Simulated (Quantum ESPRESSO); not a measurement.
# MoRu (P1) in Quantum ESPRESSO: convergence with wavefunction cutoff

Aim: find how far wavefunction cutoff must go before the results for MoRu settle, at LDA. This setting moves, with any that are tied to it; all else stays.

All numbers are computed with Quantum ESPRESSO 7.5; they aren't measurements. Logs are shortened: lines on timing, memory, paths and dates and some standing lists are left out, and cuts for length are marked.

## 1. The cell of the first run

The typed cell holds 2 atoms: a = 2.777 Å, b = 2.777 Å, c = 4.464 Å, α = 90.00°, β = 90.00°, γ = 120.00°.

The cell comes from a database or a generator and needn't be the stable form of this composition.

The cell isn't the ideal one: atoms moved at random, drawn with an rms of 0.15 Å.

## 2. With wavefunction cutoff 18 Ry

The input, pw.in:

```
&CONTROL
  calculation = 'scf'
  prefix = 'pwscf'
  outdir = './tmp'
  pseudo_dir = './pseudo'
  tprnfor = .true.
  tstress = .true.
  disk_io = 'nowf'
/
&SYSTEM
  ibrav = 0
  nat = 2
  ntyp = 2
  ecutwfc = 18
  ecutrho = 360
  nbnd = 22
  occupations = 'smearing'
  smearing = 'fd'
  degauss = 0.00367493
/
&ELECTRONS
  conv_thr = 4d-10
  electron_maxstep = 120
  mixing_beta = 0.5
/
ATOMIC_SPECIES
Ru   101.0700 ru_lda_v1.2.uspp.F.UPF
Mo    95.9500 mo_lda_v1.uspp.F.UPF
CELL_PARAMETERS angstrom
   2.7774147960    0.0000000000    0.0000000000
  -1.3887073980    2.4053117702    0.0000000000
   0.0000000000    0.0000000000    4.4637070000
ATOMIC_POSITIONS crystal
Ru     0.2678920000    0.6376940000    0.4944530000
Mo     0.6673540000    0.3446060000    0.0085500000
K_POINTS automatic
9 9 5 0 0 0
```

Potentials or basis: GBRV 1.5 LDA.

On the command line:

```console
OMP_NUM_THREADS=1 pw.x -in pw.in > pw.out
```

It took 22 s on 1 thread of Arm Neoverse V1, shared host; peak memory 0.12 GiB.

What came out:

```
Free energy            : -4528.7186 eV
Pressure               : -320.4 GPa
Largest force          : 0.658 eV/Å
Band gap on the k mesh : none (metal or under the smearing width)
```

## 3. With wavefunction cutoff 22 Ry

Edit pw.in of step 2 so:

```diff
@@ -13,3 +13,3 @@
   ntyp = 2
-  ecutwfc = 18
+  ecutwfc = 22
   ecutrho = 360
```

Potentials or basis: GBRV 1.5 LDA.

On the command line:

```console
OMP_NUM_THREADS=1 pw.x -in pw.in > pw.out
```

Run time: 25 s. Hardware: 1 thread of Arm Neoverse V1, shared host; peak memory 0.13 GiB.

Results:

| Property | Result |
| --- | --- |
| Free energy | -4539.3910 eV |
| Pressure | -123.0 GPa |
| Largest force | 0.559 eV/Å |
| Band gap on the k mesh | none (metal or under the smearing width) |

## 4. With wavefunction cutoff 27 Ry

Edit pw.in of step 3 so:

```diff
@@ -13,3 +13,3 @@
   ntyp = 2
-  ecutwfc = 22
+  ecutwfc = 27
   ecutrho = 360
```

On the command line:

```console
OMP_NUM_THREADS=1 pw.x -in pw.in > pw.out
```

It took 40 s on 1 thread of Arm Neoverse V1, shared host; peak memory 0.14 GiB.

What came out:

| Property | Result |
| --- | --- |
| Free energy | -4542.6334 eV |
| Pressure | -38.6 GPa |
| Largest force | 0.517 eV/Å |
| Band gap on the k mesh | none (metal or under the smearing width) |

## 5. With wavefunction cutoff 31 Ry

Edit pw.in of step 4 so:

```diff
@@ -13,3 +13,3 @@
   ntyp = 2
-  ecutwfc = 27
+  ecutwfc = 31
   ecutrho = 360
```

On the command line:

```console
OMP_NUM_THREADS=1 pw.x -in pw.in > pw.out
```

Run time: 36 s. Hardware: 1 thread of Arm Neoverse V1, shared host; peak memory 0.14 GiB.

What came out:

```
Free energy            : -4543.1146 eV
Pressure               : -20.5 GPa
Largest force          : 0.502 eV/Å
Band gap on the k mesh : none (metal or under the smearing width)
```

## 6. With wavefunction cutoff 36 Ry

Edit pw.in of step 5 so:

```diff
@@ -13,3 +13,3 @@
   ntyp = 2
-  ecutwfc = 31
+  ecutwfc = 36
   ecutrho = 360
```

Potentials or basis: GBRV 1.5 LDA.

On the command line:

```console
OMP_NUM_THREADS=1 pw.x -in pw.in > pw.out
```

It took 66 s on 1 thread of Arm Neoverse V1, shared host; peak memory 0.16 GiB.

Results (log left out):

```
Free energy            : -4543.1924 eV
Pressure               : -15.9 GPa
Largest force          : 0.506 eV/Å
Band gap on the k mesh : none (metal or under the smearing width)
```

## 7. With wavefunction cutoff 40 Ry

Edit pw.in of step 6 so:

```diff
@@ -13,3 +13,3 @@
   ntyp = 2
-  ecutwfc = 36
+  ecutwfc = 40
   ecutrho = 360
```

On the command line:

```console
OMP_NUM_THREADS=1 pw.x -in pw.in > pw.out
```

Wall time 70 s (1 thread of Arm Neoverse V1, shared host); peak memory 0.16 GiB.

The run converged. Its results:

* Free energy: -4543.1960 eV
* Pressure: -15.7 GPa
* Largest force: 0.506 eV/Å
* Band gap on the k mesh: none (metal or under the smearing width)

## 8. With wavefunction cutoff 45 Ry

Edit pw.in of step 7 so:

```diff
@@ -13,3 +13,3 @@
   ntyp = 2
-  ecutwfc = 40
+  ecutwfc = 45
   ecutrho = 360
```

On the command line:

```console
OMP_NUM_THREADS=1 pw.x -in pw.in > pw.out
```

Wall time 80 s (1 thread of Arm Neoverse V1, shared host); peak memory 0.17 GiB.

It converged, with:

```
Free energy            : -4543.2035 eV
Pressure               : -15.9 GPa
Largest force          : 0.506 eV/Å
Band gap on the k mesh : none (metal or under the smearing width)
```

## 9. With wavefunction cutoff 54 Ry

Edit pw.in of step 8 so:

```diff
@@ -13,4 +13,4 @@
   ntyp = 2
-  ecutwfc = 45
-  ecutrho = 360
+  ecutwfc = 54
+  ecutrho = 432
   nbnd = 22
```

Potentials or basis: GBRV 1.5 LDA.

On the command line:

```console
OMP_NUM_THREADS=1 pw.x -in pw.in > pw.out
```

Run time: 83 s. Hardware: 1 thread of Arm Neoverse V1, shared host; peak memory 0.22 GiB.

It converged, with:

```yaml
Free_energy: -4543.2135 eV
Pressure: -15.7 GPa
Largest_force: 0.506 eV/Å
Band_gap_on_the_k_mesh: none (metal or under the smearing width)
```

## 10. With wavefunction cutoff 68 Ry

Edit pw.in of step 9 so:

```diff
@@ -13,4 +13,4 @@
   ntyp = 2
-  ecutwfc = 54
-  ecutrho = 432
+  ecutwfc = 68
+  ecutrho = 544
   nbnd = 22
```

Potentials or basis: GBRV 1.5 LDA.

On the command line:

```console
OMP_NUM_THREADS=1 pw.x -in pw.in > pw.out
```

pw.out:

```text
This program is part of the open-source Quantum ESPRESSO suite
     for quantum simulation of materials; please cite
[... 6 lines left out ...]
     --------------------
     sticks:   dense  smooth     PW     G-vecs:    dense   smooth      PW
     Sum        1039     511    163                43137    15267    2587

     Using Slab Decomposition

     bravais-lattice index     =            0
     lattice parameter (alat)  =       5.2486  a.u.
     unit-cell volume          =     201.2354 (a.u.)^3
     number of atoms/cell      =            2
     number of atomic types    =            2
     number of electrons       =        30.00
     number of Kohn-Sham states=           22
     kinetic-energy cutoff     =      68.0000  Ry
     charge density cutoff     =     544.0000  Ry
     scf convergence threshold =      4.0E-10
     mixing beta               =       0.5000
     number of iterations used =            8  plain     mixing
     Exchange-correlation= SLA  PZ   NOGX NOGC
                           (   1   1   0   0   0   0   0)

     celldm(1)=   5.248553  celldm(2)=   0.000000  celldm(3)=   0.000000
     celldm(4)=   0.000000  celldm(5)=   0.000000  celldm(6)=   0.000000

     crystal axes: (cart. coord. in units of alat)
               a(1) = (   1.000000   0.000000   0.000000 )
               a(2) = (  -0.500000   0.866025   0.000000 )
               a(3) = (   0.000000   0.000000   1.607145 )

     reciprocal axes: (cart. coord. in units 2 pi/alat)
               b(1) = (  1.000000  0.577350 -0.000000 )
               b(2) = (  0.000000  1.154701  0.000000 )
               b(3) = (  0.000000 -0.000000  0.622222 )

     PseudoPot. # 1 for Ru read from file:
     ru_lda_v1.2.uspp.F.UPF
     Pseudo is Ultrasoft + core correction, Zval = 16.0
     Generated by new atomic code, or converted to UPF format
     Using radial grid of  967 points,  6 beta functions with:
                l(1) =   0
                l(2) =   0
                l(3) =   1
                l(4) =   1
                l(5) =   2
                l(6) =   2
     Q(r) pseudized with  8 coefficients,  rinner =    1.300   1.300   1.300
                                                       1.300   1.300

     PseudoPot. # 2 for Mo read from file:
     mo_lda_v1.uspp.F.UPF
     Pseudo is Ultrasoft + core correction, Zval = 14.0
     Generated by new atomic code, or converted to UPF format
     Using radial grid of  889 points,  6 beta functions with:
                l(1) =   0
                l(2) =   0
                l(3) =   1
                l(4) =   1
                l(5) =   2
                l(6) =   2
     Q(r) pseudized with  6 coefficients,  rinner =    1.000   1.000   1.000
                                                       1.000   1.000

     atomic species   valence    mass     pseudopotential
     Ru               16.00   101.07000     Ru( 1.00)
     Mo               14.00    95.95000     Mo( 1.00)

     No symmetry found

   Cartesian axes

     site n.     atom                  positions (alat units)
         1        Ru     tau(   1) = (  -0.0509550   0.5522592   0.7946574  )
         2        Mo     tau(   2) = (   0.4950510   0.2984376   0.0137411  )

     number of k points=   203  Fermi-Dirac smearing, width (Ry)=  0.0037

     Number of k-points >= 100: set verbosity='high' to print them.

     Dense  grid:    43137 G-vectors     FFT dimensions: (  40,  40,  64)

     Smooth grid:    15267 G-vectors     FFT dimensions: (  27,  27,  45)

     Initial potential from superposition of free atoms

     starting charge      28.9991, renormalised to      30.0000

     negative rho (up, down):  6.893E-02 0.000E+00
     Starting wfcs are   26 randomized atomic wfcs

     Self-consistent Calculation

     iteration #  1     ecut=    68.00 Ry     beta= 0.50
     Davidson diagonalization with overlap
     ethr =  1.00E-02,  avg # of iterations =  3.6

     negative rho (up, down):  6.861E-02 0.000E+00

     total energy              =    -333.75882646 Ry
     estimated scf accuracy    <       0.73538018 Ry

     iteration #  2     ecut=    68.00 Ry     beta= 0.50
     Davidson diagonalization with overlap
     ethr =  2.45E-03,  avg # of iterations =  2.0

     negative rho (up, down):  6.916E-02 0.000E+00

     total energy              =    -333.91360862 Ry
     estimated scf accuracy    <       0.01289633 Ry

     iteration #  3     ecut=    68.00 Ry     beta= 0.50
     Davidson diagonalization with overlap
     ethr =  4.30E-05,  avg # of iterations =  4.1

     negative rho (up, down):  6.907E-02 0.000E+00

     total energy              =    -333.90331734 Ry
     estimated scf accuracy    <       0.21910303 Ry

     iteration #  4     ecut=    68.00 Ry     beta= 0.50
     Davidson diagonalization with overlap
     ethr =  4.30E-05,  avg # of iterations =  2.5

     negative rho (up, down):  6.905E-02 0.000E+00

     total energy              =    -333.92018016 Ry
     estimated scf accuracy    <       0.00078471 Ry

     iteration #  5     ecut=    68.00 Ry     beta= 0.50
     Davidson diagonalization with overlap
     ethr =  2.62E-06,  avg # of iterations =  4.3

     negative rho (up, down):  6.898E-02 0.000E+00

     total energy              =    -333.92024689 Ry
     estimated scf accuracy    <       0.00006519 Ry

     iteration #  6     ecut=    68.00 Ry     beta= 0.50
     Davidson diagonalization with overlap
     ethr =  2.17E-07,  avg # of iterations =  2.0

     negative rho (up, down):  6.894E-02 0.000E+00

     total energy              =    -333.92025604 Ry
     estimated scf accuracy    <       0.00000887 Ry

     iteration #  7     ecut=    68.00 Ry     beta= 0.50
     Davidson diagonalization with overlap
     ethr =  2.96E-08,  avg # of iterations =  2.0

     negative rho (up, down):  6.890E-02 0.000E+00

     total energy              =    -333.92025766 Ry
     estimated scf accuracy    <       0.00000021 Ry

     iteration #  8     ecut=    68.00 Ry     beta= 0.50
     Davidson diagonalization with overlap
     ethr =  7.12E-10,  avg # of iterations =  4.0

     negative rho (up, down):  6.889E-02 0.000E+00

     total energy              =    -333.92025776 Ry
     estimated scf accuracy    <          6.6E-09 Ry

     iteration #  9     ecut=    68.00 Ry     beta= 0.50
     Davidson diagonalization with overlap
     ethr =  2.19E-11,  avg # of iterations =  2.3

     negative rho (up, down):  6.888E-02 0.000E+00

     total energy              =    -333.92025776 Ry
     estimated scf accuracy    <          8.7E-10 Ry

     iteration # 10     ecut=    68.00 Ry     beta= 0.50
     Davidson diagonalization with overlap
     ethr =  2.89E-12,  avg # of iterations =  2.2

     negative rho (up, down):  6.888E-02 0.000E+00

     End of self-consistent calculation

     Number of k-points >= 100: set verbosity='high' to print the bands.

     the Fermi energy is    21.3538 ev

!    total energy              =    -333.92025776 Ry
     estimated scf accuracy    <          2.1E-11 Ry
     smearing contrib. (-TS)   =      -0.00142446 Ry
     internal energy E=F+TS    =    -333.91883330 Ry

     The total energy is F=E-TS. E is the sum of the following terms:
     one-electron contribution =     -57.86268760 Ry
     hartree contribution      =      48.55976143 Ry
     xc contribution           =     -44.95616143 Ry
     ewald contribution        =    -279.65974571 Ry

     convergence has been achieved in  10 iterations

     negative rho (up, down):  6.888E-02 0.000E+00

     Forces acting on atoms (cartesian axes, Ry/au):

     atom    1 type  1   force =     0.01403248    0.01000266    0.00947528
     atom    2 type  2   force =    -0.01403248   -0.01000266   -0.00947528

     Total force =     0.027812     Total SCF correction =     0.000016

     Computing stress (Cartesian axis) and pressure

     negative rho (up, down):  6.888E-02 0.000E+00
          total   stress  (Ry/bohr**3)                   (kbar)     P=     -156.62
  -0.00099217   0.00007914   0.00006982         -145.95       11.64       10.27
   0.00007914  -0.00113622   0.00005545           11.64     -167.14        8.16
   0.00006982   0.00005545  -0.00106570           10.27        8.16     -156.77

=------------------------------------------------------------------------------=
   JOB DONE.
=------------------------------------------------------------------------------=
```

Run time: 2.4 min. Hardware: 1 thread of Arm Neoverse V1, shared host; peak memory 0.31 GiB.

Results:

```
Free energy            : -4543.2166 eV
Pressure               : -15.7 GPa
Largest force          : 0.506 eV/Å
Band gap on the k mesh : none (metal or under the smearing width)
```

## 11. Summary

| wavefunction cutoff | energy less the tightest run, at zero smearing (meV/atom) | pressure (GPa) | largest force (eV/Å) | SCF cycles | CPU time (s) | peak memory (GiB) |
| --- | --- | --- | --- | --- | --- | --- |
| 18 Ry | 7249.07 | -320.44 | 0.658 | 11 | 22 | 0.12 |
| 22 Ry | 1912.72 | -123.00 | 0.559 | 11 | 25 | 0.13 |
| 27 Ry | 291.56 | -38.59 | 0.517 | 10 | 40 | 0.14 |
| 31 Ry | 50.97 | -20.48 | 0.502 | 10 | 36 | 0.14 |
| 36 Ry | 12.08 | -15.86 | 0.506 | 10 | 66 | 0.16 |
| 40 Ry | 10.28 | -15.71 | 0.506 | 10 | 69 | 0.16 |
| 45 Ry | 6.53 | -15.89 | 0.506 | 10 | 80 | 0.17 |
| 54 Ry | 1.54 | -15.68 | 0.506 | 10 | 83 | 0.22 |
| 68 Ry | 0.00 | -15.66 | 0.506 | 10 | 140 | 0.31 |

Against the tightest run, the pressure stays within 0.1 GPa from 54 Ry on; the largest force stays within 0.005 eV/Å from 31 Ry on. Not settled before the last step: the energy (to 1 meV/atom). The tightest run that finished is the yardstick and may itself not be fully converged.
